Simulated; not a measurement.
**CH4AlFSi: Born-Oppenheimer dynamics**

Aim: follow CH4AlFSi for 20 steps with a Nosé-Hoover thermostat (700 K) and see how far bonds stretch and how energy moves between motion and potential.

Program: an electronic-structure code, Gaussian basis. Level of theory: BLYP/6-31G* with D4 dispersion. These are calculated values, not measurements.

### 1 Structure used throughout

The geometry comes from an earlier relaxation with PBE0-D4 in a triple-zeta def2 set; it is a stationary point, not always the lowest conformer.

SMILES `[F][Al]1[CH2][SiH2]1`, 8 atoms, charge 0, spin multiplicity 1.

Atoms are counted from 1 here; the program's logs count them from 0.

Bond lengths: F1–Al2 1.644 Å, Al2–C3 1.927 Å, Al2–Si4 2.312 Å, C3–Si4 1.948 Å, C3–H5 1.101 Å, C3–H6 1.089 Å, Si4–H7 1.489 Å, Si4–H8 1.489 Å. Angles: F1–Al2–C3 141.9°, F1–Al2–Si4 164.3°, C3–Al2–Si4 53.8°, Al2–C3–Si4 73.3°, Al2–C3–H5 106.3°, Al2–C3–H6 134.4°, Si4–C3–H5 108.7°, Si4–C3–H6 120.1°, H5–C3–H6 108.7°, Al2–Si4–C3 52.9°, Al2–Si4–H7 115.7°, Al2–Si4–H8 134.2°, C3–Si4–H7 111.5°, C3–Si4–H8 118.5°, H7–Si4–H8 108.9°.

### 2 The run

The input, in.yaml:

```yaml
crystal:
  periodic: [false, false, false]
  atoms:
    - {symbol: F, position_ang: [-0.646929, 0.298264, 3.010241]}
    - {symbol: Al, position_ang: [-0.382161, 0.026436, 1.410700]}
    - {symbol: C, position_ang: [0.639678, 0.673699, -0.089077]}
    - {symbol: Si, position_ang: [-0.468073, -0.784149, -0.753025]}
    - {symbol: H, position_ang: [1.665888, 0.300660, 0.051476]}
    - {symbol: H, position_ang: [0.682839, 1.617007, -0.631680]}
    - {symbol: H, position_ang: [-1.593440, -0.278612, -1.587122]}
    - {symbol: H, position_ang: [0.194299, -1.910305, -1.467312]}
basis:
  gaussian: {orbitals: "6-31G*"}
hamiltonian: {xc: {name: BLYP}, dispersion: d4}
md: {timestep: 1 fs, n_steps: 20, ensemble: nvt_nose_hoover, temperature: 700, initial_velocities: maxwell_boltzmann, seed: 167}
```

Run with:

```bash
> dft run in.yaml --threads 2 --pin off --events-out ev --progress --plain --max-ram 4352MiB
```

Log:

```text
Functional definition: BLYP
  name "BLYP"
  cite "Becke, Phys. Rev. A 38, 3098 (1988) doi:10.1103/PhysRevA.38.3098"
  cite "Lee, Yang & Parr, Phys. Rev. B 37, 785 (1988) doi:10.1103/PhysRevB.37.785"
  parameter beta = 0.0042
  parameter a = 0.04918
  parameter b = 0.132
  parameter c = 0.2533
  parameter d = 0.349
  exchange = b88_x(beta = beta)
  correlation = lyp_c(a = a, b = b, c = c, d = d)
877 factors; their error is unknown
mean field evaluation 1: about -18280.2944 eV, gradient 7.1e1 eV
mean field evaluation 2: about -18239.0432 eV, gradient 1.3e2 eV
mean field evaluation 4: about -18291.5341 eV, gradient 1.2e1 eV
mean field evaluation 8: about -18292.0051 eV, gradient 2.3e-1 eV
mean field evaluation 16: about -18291.9428 eV, gradient 2.5e-4 eV
mean field -18291.94279630 eV, -672.2164990400 hartree, gradient 2.5e-5 eV, S^2 0.000000; 0 other end points of the search recorded, 0 dependent functions left out
the calculation of the forces begins
reference -18291.94314350 eV, -672.2165117991 hartree; 23, 23 occupied and 53, 53 virtual orbitals, 877 factors
md step     0: t =     0.00 fs  T =   700.0 K  F+E_penalty+E_count = -18292.27518896 eV  E_kin = 0.542892 eV  conserved = -18291.73229696 eV  (29 SCF iters)
these checks for a lower state are left out or cut short: starts, cluster_reference, orbital_swaps, neighbouring_geometries, increment
877 factors; their error is unknown
mean field -18291.92972257 eV, -672.2160185892 hartree, gradient 2.3e-5 eV, S^2 0.000000; 0 other end points of the search recorded, 0 dependent functions left out
the calculation of the forces begins
reference -18291.93007047 eV, -672.2160313741 hartree; 23, 23 occupied and 53, 53 virtual orbitals, 877 factors
md step     1: t =     1.00 fs  T =   682.7 K  F+E_penalty+E_count = -18292.26132736 eV  E_kin = 0.529457 eV  conserved = -18291.73187064 eV  (30 SCF iters, 3 dispersion substeps)
these checks for a lower state are left out or cut short: starts, cluster_reference, orbital_swaps, neighbouring_geometries, increment
877 factors; their error is unknown
mean field evaluation 32: about -18291.8601 eV, gradient 2.4e-5 eV
mean field -18291.86008614 eV, -672.2134594974 hartree, gradient 2.4e-5 eV, S^2 0.000000; 0 other end points of the search recorded, 0 dependent functions left out
the calculation of the forces begins
reference -18291.86043398 eV, -672.2134722805 hartree; 23, 23 occupied and 53, 53 virtual orbitals, 877 factors
md step     2: t =     2.00 fs  T =   594.9 K  F+E_penalty+E_count = -18292.19106434 eV  E_kin = 0.461414 eV  conserved = -18291.72965458 eV  (29 SCF iters, 3 dispersion substeps)
these checks for a lower state are left out or cut short: starts, cluster_reference, orbital_swaps, neighbouring_geometries, increment
877 factors; their error is unknown
mean field -18291.76715749 eV, -672.2100444328 hartree, gradient 2.5e-5 eV, S^2 0.000000; 0 other end points of the search recorded, 0 dependent functions left out
the calculation of the forces begins
reference -18291.76750484 eV, -672.2100571977 hartree; 23, 23 occupied and 53, 53 virtual orbitals, 877 factors
md step     3: t =     3.00 fs  T =   477.3 K  F+E_penalty+E_count = -18292.09766742 eV  E_kin = 0.370178 eV  conserved = -18291.72750959 eV  (29 SCF iters, 3 dispersion substeps)
these checks for a lower state are left out or cut short: starts, cluster_reference, orbital_swaps, neighbouring_geometries, increment
877 factors; their error is unknown
mean field -18291.68447726 eV, -672.2070059902 hartree, gradient 2.6e-5 eV, S^2 0.000000; 0 other end points of the search recorded, 0 dependent functions left out
the calculation of the forces begins
reference -18291.68482397 eV, -672.2070187315 hartree; 23, 23 occupied and 53, 53 virtual orbitals, 877 factors
md step     4: t =     4.00 fs  T =   371.5 K  F+E_penalty+E_count = -18292.01455033 eV  E_kin = 0.288088 eV  conserved = -18291.72651557 eV  (30 SCF iters, 3 dispersion substeps)
these checks for a lower state are left out or cut short: starts, cluster_reference, orbital_swaps, neighbouring_geometries, increment
877 factors; their error is unknown
mean field -18291.62787247 eV, -672.2049258024 hartree, gradient 2.5e-5 eV, S^2 0.000000; 0 other end points of the search recorded, 0 dependent functions left out
the calculation of the forces begins
reference -18291.62821851 eV, -672.2049385193 hartree; 23, 23 occupied and 53, 53 virtual orbitals, 877 factors
md step     5: t =     5.00 fs  T =   297.3 K  F+E_penalty+E_count = -18291.95743879 eV  E_kin = 0.230609 eV  conserved = -18291.72693269 eV  (30 SCF iters, 3 dispersion substeps)
these checks for a lower state are left out or cut short: starts, cluster_reference, orbital_swaps, neighbouring_geometries, increment
877 factors; their error is unknown
mean field -18291.59128358 eV, -672.2035811856 hartree, gradient 2.4e-5 eV, S^2 0.000000; 0 other end points of the search recorded, 0 dependent functions left out
the calculation of the forces begins
reference -18291.59162897 eV, -672.2035938784 hartree; 23, 23 occupied and 53, 53 virtual orbitals, 877 factors
md step     6: t =     6.00 fs  T =   247.9 K  F+E_penalty+E_count = -18291.92027846 eV  E_kin = 0.192284 eV  conserved = -18291.72816160 eV  (30 SCF iters, 3 dispersion substeps)
these checks for a lower state are left out or cut short: starts, cluster_reference, orbital_swaps, neighbouring_geometries, increment
877 factors; their error is unknown
mean field evaluation 64: about -18291.5572 eV, gradient 1.5e-1 eV
mean field -18291.55721011 eV, -672.2023290089 hartree, gradient 2.3e-5 eV, S^2 0.000000; 0 other end points of the search recorded, 0 dependent functions left out
the calculation of the forces begins
reference -18291.55755490 eV, -672.2023416796 hartree; 23, 23 occupied and 53, 53 virtual orbitals, 877 factors
md step     7: t =     7.00 fs  T =   202.7 K  F+E_penalty+E_count = -18291.88564537 eV  E_kin = 0.157235 eV  conserved = -18291.72865395 eV  (30 SCF iters, 3 dispersion substeps)
these checks for a lower state are left out or cut short: starts, cluster_reference, orbital_swaps, neighbouring_geometries, increment
877 factors; their error is unknown
mean field -18291.52057191 eV, -672.2009825796 hartree, gradient 2.3e-5 eV, S^2 0.000000; 0 other end points of the search recorded, 0 dependent functions left out
the calculation of the forces begins
reference -18291.52091621 eV, -672.2009952326 hartree; 23, 23 occupied and 53, 53 virtual orbitals, 877 factors
md step     8: t =     8.00 fs  T =   156.9 K  F+E_penalty+E_count = -18291.84856555 eV  E_kin = 0.121713 eV  conserved = -18291.72717626 eV  (30 SCF iters, 3 dispersion substeps)
these checks for a lower state are left out or cut short: starts, cluster_reference, orbital_swaps, neighbouring_geometries, increment
877 factors; their error is unknown
mean field -18291.50424780 eV, -672.2003826798 hartree, gradient 2.3e-5 eV, S^2 0.000000; 0 other end points of the search recorded, 0 dependent functions left out
the calculation of the forces begins
reference -18291.50459182 eV, -672.2003953222 hartree; 23, 23 occupied and 53, 53 virtual orbitals, 877 factors
md step     9: t =     9.00 fs  T =   137.8 K  F+E_penalty+E_count = -18291.83200292 eV  E_kin = 0.106895 eV  conserved = -18291.72551590 eV  (30 SCF iters, 3 dispersion substeps)
these checks for a lower state are left out or cut short: starts, cluster_reference, orbital_swaps, neighbouring_geometries, increment
877 factors; their error is unknown
mean field -18291.53174345 eV, -672.2013931262 hartree, gradient 2.4e-5 eV, S^2 0.000000; 0 other end points of the search recorded, 0 dependent functions left out
the calculation of the forces begins
reference -18291.53208742 eV, -672.2014057671 hartree; 23, 23 occupied and 53, 53 virtual orbitals, 877 factors
md step    10: t =    10.00 fs  T =   171.9 K  F+E_penalty+E_count = -18291.85947558 eV  E_kin = 0.133333 eV  conserved = -18291.72665800 eV  (31 SCF iters, 3 dispersion substeps)
these checks for a lower state are left out or cut short: starts, cluster_reference, orbital_swaps, neighbouring_geometries, increment
877 factors; their error is unknown
mean field evaluation 96: about -18291.5875 eV, gradient 2.4e-5 eV
mean field -18291.58754365 eV, -672.2034437458 hartree, gradient 2.4e-5 eV, S^2 0.000000; 0 other end points of the search recorded, 0 dependent functions left out
the calculation of the forces begins
reference -18291.58788788 eV, -672.2034563961 hartree; 23, 23 occupied and 53, 53 virtual orbitals, 877 factors
md step    11: t =    11.00 fs  T =   241.3 K  F+E_penalty+E_count = -18291.91541596 eV  E_kin = 0.187125 eV  conserved = -18291.72897526 eV  (30 SCF iters, 3 dispersion substeps)
these checks for a lower state are left out or cut short: starts, cluster_reference, orbital_swaps, neighbouring_geometries, increment
877 factors; their error is unknown
mean field -18291.63858788 eV, -672.2053195865 hartree, gradient 2.5e-5 eV, S^2 0.000000; 0 other end points of the search recorded, 0 dependent functions left out
the calculation of the forces begins
reference -18291.63893270 eV, -672.2053322587 hartree; 23, 23 occupied and 53, 53 virtual orbitals, 877 factors
md step    12: t =    12.00 fs  T =   307.5 K  F+E_penalty+E_count = -18291.96670486 eV  E_kin = 0.238463 eV  conserved = -18291.72917756 eV  (30 SCF iters, 3 dispersion substeps)
these checks for a lower state are left out or cut short: starts, cluster_reference, orbital_swaps, neighbouring_geometries, increment
877 factors; their error is unknown
mean field -18291.67968589 eV, -672.2068299108 hartree, gradient 2.6e-5 eV, S^2 0.000000; 0 other end points of the search recorded, 0 dependent functions left out
the calculation of the forces begins
reference -18291.68003163 eV, -672.2068426164 hartree; 23, 23 occupied and 53, 53 virtual orbitals, 877 factors
md step    13: t =    13.00 fs  T =   363.1 K  F+E_penalty+E_count = -18292.00810920 eV  E_kin = 0.281616 eV  conserved = -18291.72776564 eV  (31 SCF iters, 3 dispersion substeps)
these checks for a lower state are left out or cut short: starts, cluster_reference, orbital_swaps, neighbouring_geometries, increment
877 factors; their error is unknown
mean field -18291.72946660 eV, -672.2086593179 hartree, gradient 8.7e-6 eV, S^2 0.000000; 0 other end points of the search recorded, 0 dependent functions left out
the calculation of the forces begins
reference -18291.72981346 eV, -672.2086720647 hartree; 23, 23 occupied and 53, 53 virtual orbitals, 877 factors
md step    14: t =    14.00 fs  T =   429.1 K  F+E_penalty+E_count = -18292.05816851 eV  E_kin = 0.332761 eV  conserved = -18291.72710714 eV  (31 SCF iters, 3 dispersion substeps)
these checks for a lower state are left out or cut short: starts, cluster_reference, orbital_swaps, neighbouring_geometries, increment
877 factors; their error is unknown
mean field -18291.79729987 eV, -672.2111521446 hartree, gradient 8.9e-6 eV, S^2 0.000000; 0 other end points of the search recorded, 0 dependent functions left out
the calculation of the forces begins
reference -18291.79764796 eV, -672.2111649367 hartree; 23, 23 occupied and 53, 53 virtual orbitals, 877 factors
md step    15: t =    15.00 fs  T =   516.1 K  F+E_penalty+E_count = -18292.12609513 eV  E_kin = 0.400270 eV  conserved = -18291.72806439 eV  (32 SCF iters, 3 dispersion substeps)
these checks for a lower state are left out or cut short: starts, cluster_reference, orbital_swaps, neighbouring_geometries, increment
877 factors; their error is unknown
mean field evaluation 128: about -18291.8689 eV, gradient 4.8e-5 eV
mean field -18291.86887342 eV, -672.2137824240 hartree, gradient 2.7e-5 eV, S^2 0.000000; 0 other end points of the search recorded, 0 dependent functions left out
the calculation of the forces begins
reference -18291.86922273 eV, -672.2137952612 hartree; 23, 23 occupied and 53, 53 virtual orbitals, 877 factors
md step    16: t =    16.00 fs  T =   606.7 K  F+E_penalty+E_count = -18292.19751574 eV  E_kin = 0.470557 eV  conserved = -18291.72986082 eV  (30 SCF iters, 3 dispersion substeps)
these checks for a lower state are left out or cut short: starts, cluster_reference, orbital_swaps, neighbouring_geometries, increment
877 factors; their error is unknown
mean field -18291.91606416 eV, -672.2155166517 hartree, gradient 2.6e-5 eV, S^2 0.000000; 0 other end points of the search recorded, 0 dependent functions left out
the calculation of the forces begins
reference -18291.91641447 eV, -672.2155295255 hartree; 23, 23 occupied and 53, 53 virtual orbitals, 877 factors
md step    17: t =    17.00 fs  T =   666.2 K  F+E_penalty+E_count = -18292.24449182 eV  E_kin = 0.516672 eV  conserved = -18291.73148931 eV  (30 SCF iters, 3 dispersion substeps)
these checks for a lower state are left out or cut short: starts, cluster_reference, orbital_swaps, neighbouring_geometries, increment
877 factors; their error is unknown
mean field -18291.91309059 eV, -672.2154073753 hartree, gradient 2.5e-5 eV, S^2 0.000000; 0 other end points of the search recorded, 0 dependent functions left out
the calculation of the forces begins
reference -18291.91344143 eV, -672.2154202684 hartree; 23, 23 occupied and 53, 53 virtual orbitals, 877 factors
md step    18: t =    18.00 fs  T =   662.7 K  F+E_penalty+E_count = -18292.24153170 eV  E_kin = 0.513982 eV  conserved = -18291.73202660 eV  (30 SCF iters, 3 dispersion substeps)
these checks for a lower state are left out or cut short: starts, cluster_reference, orbital_swaps, neighbouring_geometries, increment
877 factors; their error is unknown
mean field -18291.85274094 eV, -672.2131895664 hartree, gradient 2.4e-5 eV, S^2 0.000000; 0 other end points of the search recorded, 0 dependent functions left out
the calculation of the forces begins
reference -18291.85309186 eV, -672.2132024626 hartree; 23, 23 occupied and 53, 53 virtual orbitals, 877 factors
877 factors; their error is unknown
mean field evaluation 160: about -18291.9002 eV, gradient 2.2e0 eV
mean field -18291.85274094 eV, -672.2131895664 hartree, gradient 2.4e-5 eV, S^2 0.000000; 1 other end points of the search recorded, 0 dependent functions left out
the calculation of the forces begins
reference -18291.85309186 eV, -672.2132024626 hartree; 23, 23 occupied and 53, 53 virtual orbitals, 877 factors
md step    19: t =    19.00 fs  T =   588.5 K  F+E_penalty+E_count = -18292.18156816 eV  E_kin = 0.456390 eV  conserved = -18291.73042423 eV  (29 SCF iters, 3 dispersion substeps)
these checks for a lower state are left out or cut short: starts, cluster_reference, orbital_swaps, neighbouring_geometries, increment
877 factors; their error is unknown
mean field -18291.76142044 eV, -672.2098336001 hartree, gradient 2.4e-5 eV, S^2 0.000000; 0 other end points of the search recorded, 0 dependent functions left out
the calculation of the forces begins
reference -18291.76177127 eV, -672.2098464925 hartree; 23, 23 occupied and 53, 53 virtual orbitals, 877 factors
877 factors; their error is unknown
mean field evaluation 192: about -18291.7614 eV, gradient 1.3e-2 eV
mean field -18291.76142044 eV, -672.2098336001 hartree, gradient 2.3e-5 eV, S^2 0.000000; 1 other end points of the search recorded, 0 dependent functions left out
the calculation of the forces begins
reference -18291.76177127 eV, -672.2098464925 hartree; 23, 23 occupied and 53, 53 virtual orbitals, 877 factors
md step    20: t =    20.00 fs  T =   476.7 K  F+E_penalty+E_count = -18292.09090455 eV  E_kin = 0.369734 eV  conserved = -18291.72708432 eV  (29 SCF iters, 3 dispersion substeps)
Total energy: -18292.09125538 eV, -672.2219548103 hartree
Atom 0 at    -0.684070     0.298925     3.058330 Å, force     0.102605    -0.116337    -0.498183 eV/Å
Atom 1 at    -0.341706     0.037577     1.425652 Å, force    -0.170851     0.239963     0.128436 eV/Å
Atom 2 at     0.656355     0.719502    -0.107544 Å, force    -1.072903    -0.324096     0.319540 eV/Å
Atom 3 at    -0.495487    -0.819324    -0.791674 Å, force    -0.211948     0.826522    -0.202347 eV/Å
Atom 4 at     1.630579     0.305008     0.051978 Å, force     1.292011    -0.779913     0.242586 eV/Å
Atom 5 at     0.853745     1.656832    -0.610570 Å, force    -0.368019     0.579192    -0.390352 eV/Å
Atom 6 at    -1.688782    -0.176089    -1.637011 Å, force     0.957270    -0.793949     0.474279 eV/Å
Atom 7 at     0.336254    -1.933388    -1.448728 Å, force    -0.528166     0.368618    -0.073959 eV/Å
Dipole moment:     0.140491    -0.018423    -0.142734 e Å
```

It took 14 s on 2 threads of Intel Xeon 6975P-C, shared host.

### 3 The trajectory

Step by step, with energies from the first frame:

```csv
time (fs),T (K),potential (meV),conserved (meV),Si4–H7 (Å)
0.0,700,0.0,0.00,1.489
1.0,683,13.9,0.43,1.518
2.0,595,84.1,2.64,1.548
3.0,477,177.5,4.79,1.573
4.0,371,260.6,5.78,1.591
5.0,297,317.7,5.36,1.600
6.0,248,354.9,4.13,1.598
7.0,203,389.5,3.64,1.586
8.0,157,426.6,5.12,1.564
9.0,138,443.2,6.78,1.536
10.0,172,415.7,5.64,1.504
11.0,241,359.8,3.32,1.473
12.0,307,308.5,3.12,1.450
13.0,363,267.1,4.53,1.438
14.0,429,217.0,5.19,1.440
15.0,516,149.1,4.23,1.457
16.0,607,77.7,2.44,1.485
17.0,666,30.7,0.81,1.517
18.0,663,33.7,0.27,1.550
19.0,588,93.6,1.87,1.578
20.0,477,184.3,5.21,1.598
```

Positions (Å) and forces (eV/Å) at 20.0 fs:

```xyz
8

F    -0.684    0.299    3.058    0.103   -0.116   -0.498
Al   -0.342    0.038    1.426   -0.171    0.240    0.128
C     0.656    0.720   -0.108   -1.073   -0.324    0.320
Si   -0.495   -0.819   -0.792   -0.212    0.827   -0.202
H     1.631    0.305    0.052    1.292   -0.780    0.243
H     0.854    1.657   -0.611   -0.368    0.579   -0.390
H    -1.689   -0.176   -1.637    0.957   -0.794    0.474
H     0.336   -1.933   -1.449   -0.528    0.369   -0.074
```

### 4 Summary of results

| quantity | value |
| --- | --- |
| length | 20 steps of 1.0 fs |
| temperature, first and last frame | 700, 477 K |
| temperature, second half | mean 457 K, from 172 to 666 K |
| swing of the potential | 443 meV |
| largest change of the conserved energy | 6.78 meV |
| range of Si4–H7 | 1.438 to 1.600 Å |

**Reading.** The conserved energy moves by 6.78 meV, 1.5 % of the potential's swing, so the step is short enough for this stretch. Si4–H7 swings most, by 0.16 Å; no bond breaks. A run of 20 fs gives no averages.
